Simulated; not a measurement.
# WC (Qusongite) (100): surface energy and levels

This session takes WC (Qusongite) and sets out to compute energy, relaxation and work function or band edges of the (100) face.

Method: DFT PBE, scalar-relativistic, plane waves, PAW.

## (1) The system as given

Symmetry: P-6m2, No. 187, hexagonal system. The conventional cell has a = 2.922 Å, b = 2.922 Å, c = 2.847 Å, α = 90.00°, β = 90.00°, γ = 120.00°. Around W (site symmetry -6m2) lie 6 C at 2.21 Å. Around C (site symmetry -6m2) lie 6 W at 2.21 Å.

As a file:

```xyz
2
Lattice="2.9217 0.0000 0.0000 -1.4608 2.5302 0.0000 0.0000 0.0000 2.8471" Properties=species:S:1:pos:R:3 pbc="T T T"
W     0.0000    0.0000    0.0000
C     1.4608    0.8434    1.4235
```

This cell was relaxed beforehand with the same method: volume 10.52 Å³/atom, gap on the mesh none (metal).

## (2) The (100) slab

Miller indices refer to the conventional cell of the relaxed bulk, P-6m2 (No. 187): a = 2.922 Å, b = 2.922 Å, c = 2.847 Å, α = 90.00°, β = 90.00°, γ = 120.00°.

The slab is a (100) slab, 13.5 Å thick as cut, with 15 Å of vacuum; its outer planes are W (top) and C (bottom).

The slab as cut. Layers, bottom to top:

| plane | atoms per cell | height over the lowest (Å) |
| --- | --- | --- |
| 1 | C | 0.00 |
| 2 | W | 0.84 |
| 3 | C | 2.53 |
| 4 | W | 3.37 |
| 5 | C | 5.06 |
| 6 | W | 5.90 |
| 7 | C | 7.59 |
| 8 | W | 8.43 |
| 9 | C | 10.12 |
| 10 | W | 10.96 |
| 11 | C | 12.65 |
| 12 | W | 13.49 |

## (3) The slab as cut, atoms at the bulk's places

A dipole layer in the vacuum cancels the field that periodic copies would set up if the slab's two faces differ.

The input, input.yaml:

```yaml
crystal:
  lattice:
    - [2.8470525736, 0.0, 0.0]
    - [0.0, 2.9216789205, 0.0]
    - [0.0, 0.0, 28.4946568899]
  atoms:
    - { symbol: C, position: [0.5, 0.0, 0.2632072402] }
    - { symbol: W, position: [0.0, 0.5, 0.2928063352] }
    - { symbol: C, position: [0.5, 0.5, 0.3520045251] }
    - { symbol: W, position: [0.0, 0.0, 0.3816036201] }
    - { symbol: C, position: [0.5, 0.0, 0.44080181] }
    - { symbol: W, position: [0.0, 0.5, 0.470400905] }
    - { symbol: C, position: [0.5, 0.5, 0.529599095] }
    - { symbol: W, position: [0.0, 0.0, 0.55919819] }
    - { symbol: C, position: [0.5, 0.0, 0.6183963799] }
    - { symbol: W, position: [0.0, 0.5, 0.6479954749] }
    - { symbol: C, position: [0.5, 0.5, 0.7071936648] }
    - { symbol: W, position: [0.0, 0.0, 0.7367927598] }
basis:
  ecutwfc: 420
kpoints:
  mp_grid: { grid: [12, 12, 1] }
hamiltonian:
  xc: pbe
scf:
  occupations: { method: gaussian, width: 0.1 }
output:
  forces: true
  stress: true
  eigenvalues: true
  write_density: true
  write_potential: true
  elf: true
  volumetric_format: npy
efield:
  axis: 3
  dipole_correction: true
```

Launch:

```bash
> dft run input.yaml --threads 1 --pin off --max-ram 2560MiB --backend cpu --events-out ev --progress --plain --runs-dir out
```

The program printed:

```text
Warning: RAYON_NUM_THREADS=1 ignored (pool sized by the plan → 1); use --threads N
Engine: dft, x86_64-unknown-linux-gnu
Pseudopotentials: kind: paw
Pseudopotential: C, paw, valence charge 4, recommended cutoff 420 eV (normal), C.paw
Pseudopotential: W, paw, valence charge 14, recommended cutoff 420 eV (normal), W.paw
Functional definition: PBE
  parameter kappa = 0.804
  parameter beta = 0.06672455060314922
  exchange = pbe_x(kappa = kappa, mu = beta*pi^2/3)
  correlation = pbe_c(beta = beta)
Crystal: 12 atoms, lattice volume = 237.023 Å³
Basis set: ecut = 420 eV, 4607 PW (Γ), exchange–correlation on 40×40×384 points (8 copies of the dense FFT grid, shifted against one another)
Bands: 66, of which v1, the nominal top of the filled ones, is band 54 counted from 1 (53 counted from 0)
Symmetry: 4 space group operations
Space group: Pmm2 (ITA 25), of the structure as read, at distance tolerance 6.2e-5 Å
k-points: 49 of 144
Non-local potential: C, projectors of the file, l = 0: 2, l = 1: 2, l = 2: 1
Non-local potential: W, projectors of the file, l = 0: 3, l = 1: 2, l = 2: 2, l = 3: 1
PAW form: soft (Blöchl's): semilocal exchange-correlation on the pseudo side does not see the compensation charge
PAW one-centre angular grid: C, 110 points (default); XC on 64 Gauss nodes
PAW one-centre angular grid: W, 590 points (default); XC on 64 Gauss nodes
Initial density: superposition of atomic densities (neutral atoms: chi_scale 0, normalization atom), corrected by the library's trained network
Initial wavefunctions: pseudopotential atomic-orbital guess
Functional: x = pbe(κ = 0.804, μ = 0.2195149727645171), c = pbe(β = 0.06672455060314922)
SCF iter   1: F=—  HF=-63812.542399 eV  |F-HF|=—  |Δ(HF+E_count)|=         —  Δρ=1.64e-2  dr2=2.66e1  ethr=1.77e-3  p=0.009 e·Å  D=6.79e-3 V/Å  ΔV_dip=-0.19 eV  dr2_dipole=2.57e1  V_vac-E_F(+/−)=5.59/5.78 eV  ⟨swp⟩=7.8  Hψ=15301  notcnv=0  defer=10
efield: sawtooth ramp at fractional position 0.9500 (placed from the atoms, in the widest stretch of the axis that holds none; the zero of the levels goes with the place), width 0.1000; the density the first Hamiltonian is built on has a dipole p = 0.009 e·Å; the dipole correction subtracts the counter field D = 6.79e-3 V/Å, which shifts the + side's vacuum level by -0.19 eV against the − side's; the planar-averaged density in the ramp window peaks in size at 1.0e-4 e/Å³
preconditioner: auto → LDOS  [metal: Δε(μ)=0.007 eV  Ē_g=7.828 eV  σ=0.100 eV  W_gap=0.04  n_scr=56 (ndim 8)  ℏωp=18.7 eV  f_vac=0.413  D(μ)=4.82/eV (n_scr^D=16)  β→1.0]
SCF iter   2: F=—  HF=-63812.271266 eV  |F-HF|=—  |Δ(HF+E_count)|=   2.71e-1  Δρ=4.61e-3  dr2=6.13e-1  ethr=1.77e-3  p=0.032 e·Å  D=2.46e-2 V/Å  ΔV_dip=-0.70 eV  dr2_dipole=5.95e-2  V_vac-E_F(+/−)=5.24/5.95 eV  ⟨swp⟩=1.9  Hψ=3856  notcnv=0  defer=174
SCF iter   3: F=—  HF=-63812.270853 eV  |F-HF|=—  |Δ(HF+E_count)|=   4.13e-4  Δρ=3.91e-3  dr2=4.91e-1  ethr=5.67e-4  p=0.030 e·Å  D=2.33e-2 V/Å  ΔV_dip=-0.66 eV  dr2_dipole=2.08e-2  V_vac-E_F(+/−)=5.24/5.90 eV  ⟨swp⟩=2.3  Hψ=4290  notcnv=0  defer=280
SCF iter   4: F=—  HF=-63812.248002 eV  |F-HF|=—  |Δ(HF+E_count)|=   2.29e-2  Δρ=7.93e-4  dr2=7.46e-3  ethr=4.55e-4  p=0.031 e·Å  D=2.36e-2 V/Å  ΔV_dip=-0.67 eV  dr2_dipole=5.64e-3  V_vac-E_F(+/−)=5.26/5.93 eV  ⟨swp⟩=1.4  Hψ=3791  notcnv=0  defer=213
SCF iter   5: F=—  HF=-63812.247251 eV  |F-HF|=—  |Δ(HF+E_count)|=   7.51e-4  Δρ=4.43e-4  dr2=1.34e-3  ethr=6.90e-6  p=0.031 e·Å  D=2.36e-2 V/Å  ΔV_dip=-0.67 eV  dr2_dipole=4.26e-4  V_vac-E_F(+/−)=5.27/5.94 eV  ⟨swp⟩=3.0  Hψ=5178  notcnv=0  defer=209
SCF iter   6: F=—  HF=-63812.247169 eV  |F-HF|=—  |Δ(HF+E_count)|=   8.16e-5  Δρ=1.79e-4  dr2=1.54e-4  ethr=1.24e-6  p=0.031 e·Å  D=2.35e-2 V/Å  ΔV_dip=-0.67 eV  dr2_dipole=1.95e-5  V_vac-E_F(+/−)=5.27/5.94 eV  ⟨swp⟩=2.2  Hψ=4223  notcnv=0  defer=209
SCF iter   7: F=—  HF=-63812.247205 eV  |F-HF|=—  |Δ(HF+E_count)|=   3.59e-5  Δρ=9.26e-5  dr2=4.63e-5  ethr=1.42e-7  p=0.031 e·Å  D=2.33e-2 V/Å  ΔV_dip=-0.67 eV  dr2_dipole=1.38e-5  V_vac-E_F(+/−)=5.27/5.94 eV  ⟨swp⟩=2.4  Hψ=4662  notcnv=0  defer=209
SCF iter   8: F=—  HF=-63812.247140 eV  |F-HF|=—  |Δ(HF+E_count)|=   6.53e-5  Δρ=4.50e-5  dr2=1.89e-5  ethr=4.29e-8  p=0.030 e·Å  D=2.33e-2 V/Å  ΔV_dip=-0.66 eV  dr2_dipole=1.02e-5  V_vac-E_F(+/−)=5.28/5.94 eV  ⟨swp⟩=2.0  Hψ=4372  notcnv=0  defer=209
SCF iter   9: F=—  HF=-63812.247143 eV  |F-HF|=—  |Δ(HF+E_count)|=   2.77e-6  Δρ=1.64e-5  dr2=7.59e-7  ethr=1.75e-8  p=0.030 e·Å  D=2.32e-2 V/Å  ΔV_dip=-0.66 eV  dr2_dipole=1.94e-9  V_vac-E_F(+/−)=5.28/5.94 eV  ⟨swp⟩=2.0  Hψ=3494  notcnv=0  defer=209
SCF iter  10: F=-63812.247144 eV  HF=-63812.247143 eV  |F-HF|=1.23e-7  |Δ(HF+E_count)|=   6.20e-7  Δρ=6.07e-6  dr2=8.65e-8  ethr=9.26e-11  p=0.030 e·Å  D=2.32e-2 V/Å  ΔV_dip=-0.66 eV  dr2_dipole=1.05e-8  V_vac-E_F(+/−)=5.28/5.94 eV  ⟨swp⟩=25.4  Hψ=34016  notcnv=0
SCF 1 converged in 10 iterations: F = -63812.247144 eV  dr2 = 8.65e-8
WARN: The output density's exchange-correlation potential varies sharply where the density is thin. Do not read a vacuum level from v_tot or v_xc, or from such a field of the output density. On a cell that repeats whose density bears no net charge and no dipole along the vacuum's axis use v_es (v_loc + v_h of the components); under efield.dipole_correction with no amplitude use v_es + v_field, which holds any external_charges[].barrier, or the levels of the report's work_function block, which leave it out; under a non-zero efield.amplitude the vacuum is tilted and has no level; on a cell that repeats and bears such a dipole with no correction it is tilted too, and efield.dipole_correction with no amplitude gives each side of its ramp a level where efield: is served; in a cell that repeats whose density bears a net charge (total_charge, or a fill off its count) it is curved and has none; of a slab under crystal.periodic whose density bears no net charge use v_es, which has a level on each side, short of where the two are joined; of another it falls or rises all the way out and has none; of a slab beside external_charges read slab_vacuum_level instead, which it has where they leave it neutral. The grid or the basis barely resolves most such structure, and the values can differ between equally converged runs; as a rule a tighter scf.convergence.dr2_threshold does not remove it. Where the density itself ripples (under the LDA too) a higher basis.ecutwfc lessens it. The files hold the spikes' plane waves up to the density's cutoff. Files: v_tot_of_output_density and the like, and their columns of v_z.tsv (output.write_potential); v_xc_of_output_density and the like, and their columns of v_comp_z.tsv (output.write_potential_components). Measured: with its Gaussian average of σ = 0.25 Å subtracted twice, the exchange-correlation potential is over 0.1 eV at 6 of the grid points where the equally averaged density (valence and model cores) is under 1e-3 e/Å³, and 0.167 eV at the most among them, at an averaged density of 7.5e-8 e/Å³. The input density's (outcome.potential() and, of a run that writes arrays, v_tot and v_xc) is over 0.1 eV, so measured, at 663 points of its own thin density, 0.174 eV at the most. See output.write_potential in the manual, Limitations
SCF converged after 10 iterations
Free energy (F): -63812.247144 eV
Harris-Foulkes:  -63812.247143 eV  (|F-HF|=1.23e-7)
Internal energy: -63812.224805 eV  (E = F + TS)
E sigma→0 (E₀):  -63812.235974 eV
Entropy (-TS):   -0.022338 eV (-1.862 meV/atom)
Fermi energy:    8.254352 eV
Dipole field:    D = 0.023070 V/Å  (p = 0.030219 e·Å, saw-weighted, corrected)
Work function:   Φ+ = 5.2817 eV   Φ− = 5.9392 eV
Levels:          The Fermi level and band energies are counted from a zero that moves with the ramp; work functions are not
--- Per-component energies (eV) ---
  E_band       = -1669.815977
  E_kinetic    = 3230.423156
  E_local      = -137488.717640  (includes V_loc(G=0)·N_el)
  E_nonlocal   = 155.258774
  E_hartree    = 67504.818137
  E_xc         = -1890.465829
  E_vxc        = -1790.838288  (∫ρ·V_xc dr)
  E_paw        = -51965.901903  (= ΣΔE_a)
  E_vpaw       = -784.999413  (= ΣTr[D̂ρ^β])
  E_aug_tail   = -0.000305  (compensation charges beyond the density's cutoff)
  E_efield     = 0.000349  (sawtooth field / dipole correction)
  E_vefield    = -0.583028  (∫n·V_field dr)
  E_ewald      = 56642.360456
  E_smearing   = -0.022338  (= −TS)
  E_closure    = -0.000000  (closes the sum)
  Σ components = -63812.247144   (vs F -63812.247144, Δ=0.00e0)
--- Forces (eV/Å), atoms counted from 1 ---
  atom   1  C      0.00000000     0.00000000     2.54791602
  atom   2  W      0.00000000     0.00000000    -2.52353639
  atom   3  C      0.00000000     0.00000000    -0.08449472
  atom   4  W      0.00000000     0.00000000    -0.03249392
  atom   5  C      0.00000000     0.00000000     0.05674424
  atom   6  W      0.00000000     0.00000000     0.04656499
  atom   7  C      0.00000000     0.00000000     0.03047452
  atom   8  W      0.00000000     0.00000000    -0.03237293
  atom   9  C      0.00000000     0.00000000     0.01965896
  atom  10  W      0.00000000     0.00000000     0.30589438
  atom  11  C      0.00000000     0.00000000     0.46055574
  atom  12  W      0.00000000     0.00000000    -0.79487621
  max |Σ_I F_I| component: 3.47e-5 eV/Å
--- Stress (GPa, compression-positive) ---
       -3.918290       0.000000       0.000000
        0.000000      -3.871999       0.000000
        0.000000       0.000000      -2.216897
  P = ⅓ Tr σ = -3.3357 GPa (-33.357 kbar)
--- Band table (eV; the first three rows and the last of 49) ---
  k-point 0: bands = ["-65.8173", "-65.7776", "-65.7090", "-65.6674", "-65.6294", "-65.5890", "-30.3928", "-30.2754", "-30.1320", "-29.9628", "-29.9056", "-29.8096", "-29.7920", "-29.7910", "-29.7315", "-29.7197", "-29.6853", "-29.6720", "-29.6511", "-29.6437", "-29.6373", "-29.6177", "-29.5746", "-29.5732", "-5.9342", "-5.5157", "-4.8384", "-4.0566", "-3.3253", "-2.8098", "1.4932", "2.0214", "2.7215", "3.4718", "4.0855", "4.2091", "4.6632", "4.7827", "4.8360", "4.9500", "5.0013", "5.1011", "5.1256", "5.2084", "5.2717", "5.4933", "5.8525", "6.1155", "6.6950", "6.8171", "7.4221", "7.4585", "7.6622", "8.0287", "8.8292", "10.5790", "10.7345", "10.9265", "11.1052", "11.2651", "11.3543", "11.4207", "12.0355", "12.0658", "12.2071", "12.3377"]
  k-point 1: bands = ["-65.8151", "-65.7761", "-65.7071", "-65.6654", "-65.6276", "-65.5876", "-30.3806", "-30.2664", "-30.1348", "-29.9850", "-29.9218", "-29.8428", "-29.8100", "-29.7866", "-29.7623", "-29.7166", "-29.7132", "-29.6829", "-29.6678", "-29.6471", "-29.6362", "-29.6147", "-29.6057", "-29.5710", "-5.8031", "-5.3916", "-4.7233", "-3.9486", "-3.2194", "-2.7007", "1.5288", "2.0278", "2.6870", "3.3919", "4.0082", "4.1646", "4.6830", "4.7287", "4.8531", "4.8810", "5.0250", "5.0572", "5.2004", "5.2603", "5.3156", "5.5739", "5.7978", "6.1217", "6.5652", "6.7999", "7.4149", "7.4504", "7.6365", "7.9898", "8.4527", "10.2596", "10.4419", "10.6673", "10.8806", "11.1258", "11.3001", "11.6336", "11.7748", "11.9436", "11.9931", "12.3073"]
  k-point 2: bands = ["-65.8091", "-65.7720", "-65.7019", "-65.6597", "-65.6227", "-65.5837", "-30.3480", "-30.2430", "-30.1571", "-30.0548", "-29.9629", "-29.9268", "-29.8739", "-29.8428", "-29.7812", "-29.7744", "-29.7527", "-29.7084", "-29.6942", "-29.6562", "-29.6413", "-29.6358", "-29.6065", "-29.5652", "-5.4270", "-5.0382", "-4.4001", "-3.6521", "-2.9363", "-2.4056", "1.6219", "2.0178", "2.5445", "3.1064", "3.5721", "3.8085", "4.6052", "4.7408", "4.8696", "4.8858", "5.0504", "5.1348", "5.1599", "5.4730", "5.5954", "5.6270", "5.8537", "6.2087", "6.2856", "6.8247", "6.8924", "7.5454", "7.7144", "8.0591", "8.0810", "9.6418", "9.9014", "10.2610", "10.6512", "11.0132", "11.0459", "11.1651", "11.1910", "11.4392", "11.7205", "12.0958"]
  k-point 48: bands = ["-65.7458", "-65.7189", "-65.6432", "-65.5984", "-65.5648", "-65.5303", "-30.3781", "-30.3741", "-30.3157", "-30.3090", "-30.2650", "-30.2360", "-30.2273", "-30.2131", "-30.2060", "-30.1900", "-30.1561", "-30.0959", "-29.9237", "-29.9196", "-29.8820", "-29.8011", "-29.7255", "-29.7005", "-2.9523", "-2.9412", "-2.8461", "-2.7719", "-2.7375", "-1.9494", "1.9829", "2.0093", "2.1939", "2.1990", "2.2156", "2.3623", "2.4982", "2.7925", "2.8556", "3.6468", "3.8214", "4.1038", "4.6774", "4.8890", "5.5326", "5.8617", "6.1345", "6.8377", "7.3206", "7.6368", "7.7716", "8.0725", "8.3553", "9.8024", "9.8753", "11.2019", "11.7060", "12.8208", "12.9289", "13.1378", "13.2187", "13.2606", "13.3207", "13.4072", "13.4542", "13.5138"]
```

It took 1.8 min on 1 thread of Intel Xeon at 2.70GHz, shared host; peak memory 0.78 GiB.

Read from this run: work function 5.28 eV (top face), 5.94 eV (bottom face); dipole along +c 0.030 e·Å per cell.

Plane-averaged electrostatic potential energy of an electron across the slab, counted from the Fermi level:

z (Å), V (eV) and a bar:
```
     1.78       5.94 ##############################
     2.37       5.94 ##############################
     2.67       5.94 ##############################
     3.27       5.94 ##############################
     3.86       5.94 ##############################
     4.45       5.94 ##############################
     4.75       5.93 ##############################
     5.34       5.90 ##############################
     5.94       5.69 ##############################
     6.23       5.30 #############################
     6.83       1.95 #########################
     7.42     -11.17 ##########
     8.01     -18.52 #
     8.31     -19.06 
     8.90     -10.21 ###########
     9.50      -3.08 ###################
     9.80      -8.37 #############
    10.39     -17.97 #
    10.98     -18.35 #
    11.58      -6.79 ###############
    11.87      -2.44 ####################
    12.47     -11.40 #########
    13.06     -18.61 #
    13.36     -19.15 
    13.95     -10.55 ##########
    14.54      -2.91 ###################
    15.14     -14.22 ######
    15.43     -17.87 ##
    16.03     -18.53 #
    16.62      -7.20 ##############
    16.92      -2.58 ####################
    17.51     -11.18 ##########
    18.11     -18.71 #
    18.70     -17.13 ##
    19.00     -11.14 ##########
    19.59      -2.93 ###################
    20.18     -13.96 ######
    20.48     -17.82 ##
    21.07     -18.76 
    21.67      -7.69 ##############
    22.26       1.89 #########################
    22.56       3.55 ###########################
    23.15       4.85 #############################
    23.75       5.18 #############################
    24.04       5.23 #############################
    24.64       5.27 #############################
    25.23       5.28 #############################
    25.82       5.28 #############################
    26.12       5.28 #############################
    26.71       5.28 #############################
```

Density in a lattice plane of the grid's cell (edges 2.85 and 28.49 Å, at 0.000 of the third edge), which holds C and W.

Values in e/Å³, 12 rows by 6 columns:
```
0.00 0.00 0.00 0.00 0.00 0.00
0.00 0.00 0.00 0.00 0.00 0.00
5.12 3.67 0.62 0.30 0.62 3.67
0.30 0.24 0.16 0.14 0.16 0.24
2.88 1.59 0.59 0.56 0.59 1.59
0.30 0.23 0.14 0.11 0.14 0.23
0.76 0.63 0.80 1.02 0.80 0.63
0.33 0.25 0.16 0.13 0.16 0.25
0.15 0.32 0.99 1.37 0.99 0.32
0.00 0.00 0.00 0.00 0.00 0.00
0.00 0.00 0.00 0.00 0.00 0.00
0.00 0.00 0.00 0.00 0.00 0.00
```
Columns run along the first of these edges and rows up along the second, over one cell in 6 and 12 even steps from the bottom left corner. Atoms in the plane (fractional): C at (0.50, 0.26), W at (0.00, 0.38), C at (0.50, 0.44), W at (0.00, 0.56), C at (0.50, 0.62), W at (0.00, 0.74).

ELF in the same plane.

Values, 12 rows by 6 columns:
```
0.00 0.00 0.00 0.00 0.00 0.00
0.05 0.06 0.09 0.11 0.09 0.06
0.48 0.70 0.30 0.37 0.30 0.70
0.53 0.37 0.16 0.12 0.16 0.37
0.63 0.43 0.38 0.66 0.38 0.43
0.65 0.44 0.12 0.05 0.12 0.44
0.24 0.29 0.72 0.80 0.72 0.29
0.51 0.34 0.13 0.08 0.13 0.34
0.19 0.61 0.76 0.45 0.76 0.61
0.00 0.00 0.00 0.01 0.00 0.00
0.00 0.00 0.00 0.00 0.00 0.00
0.00 0.00 0.00 0.00 0.00 0.00
```
Columns run along the first of these edges and rows up along the second, over one cell in 6 and 12 even steps from the bottom left corner. Atoms in the plane (fractional): C at (0.50, 0.26), W at (0.00, 0.38), C at (0.50, 0.44), W at (0.00, 0.56), C at (0.50, 0.62), W at (0.00, 0.74).

Both are smooth fields of the valence electrons: close to the nuclei they are not physical.

Outside the cores ELF peaks at 0.83 beside C, off the lines to its neighbours, 0.7 Å from C; 0.81 in the shell around C, 0.7 Å from C; 0.81 on the C–W line, 0.7 Å from C.

(Continued in part 2 of 2.)
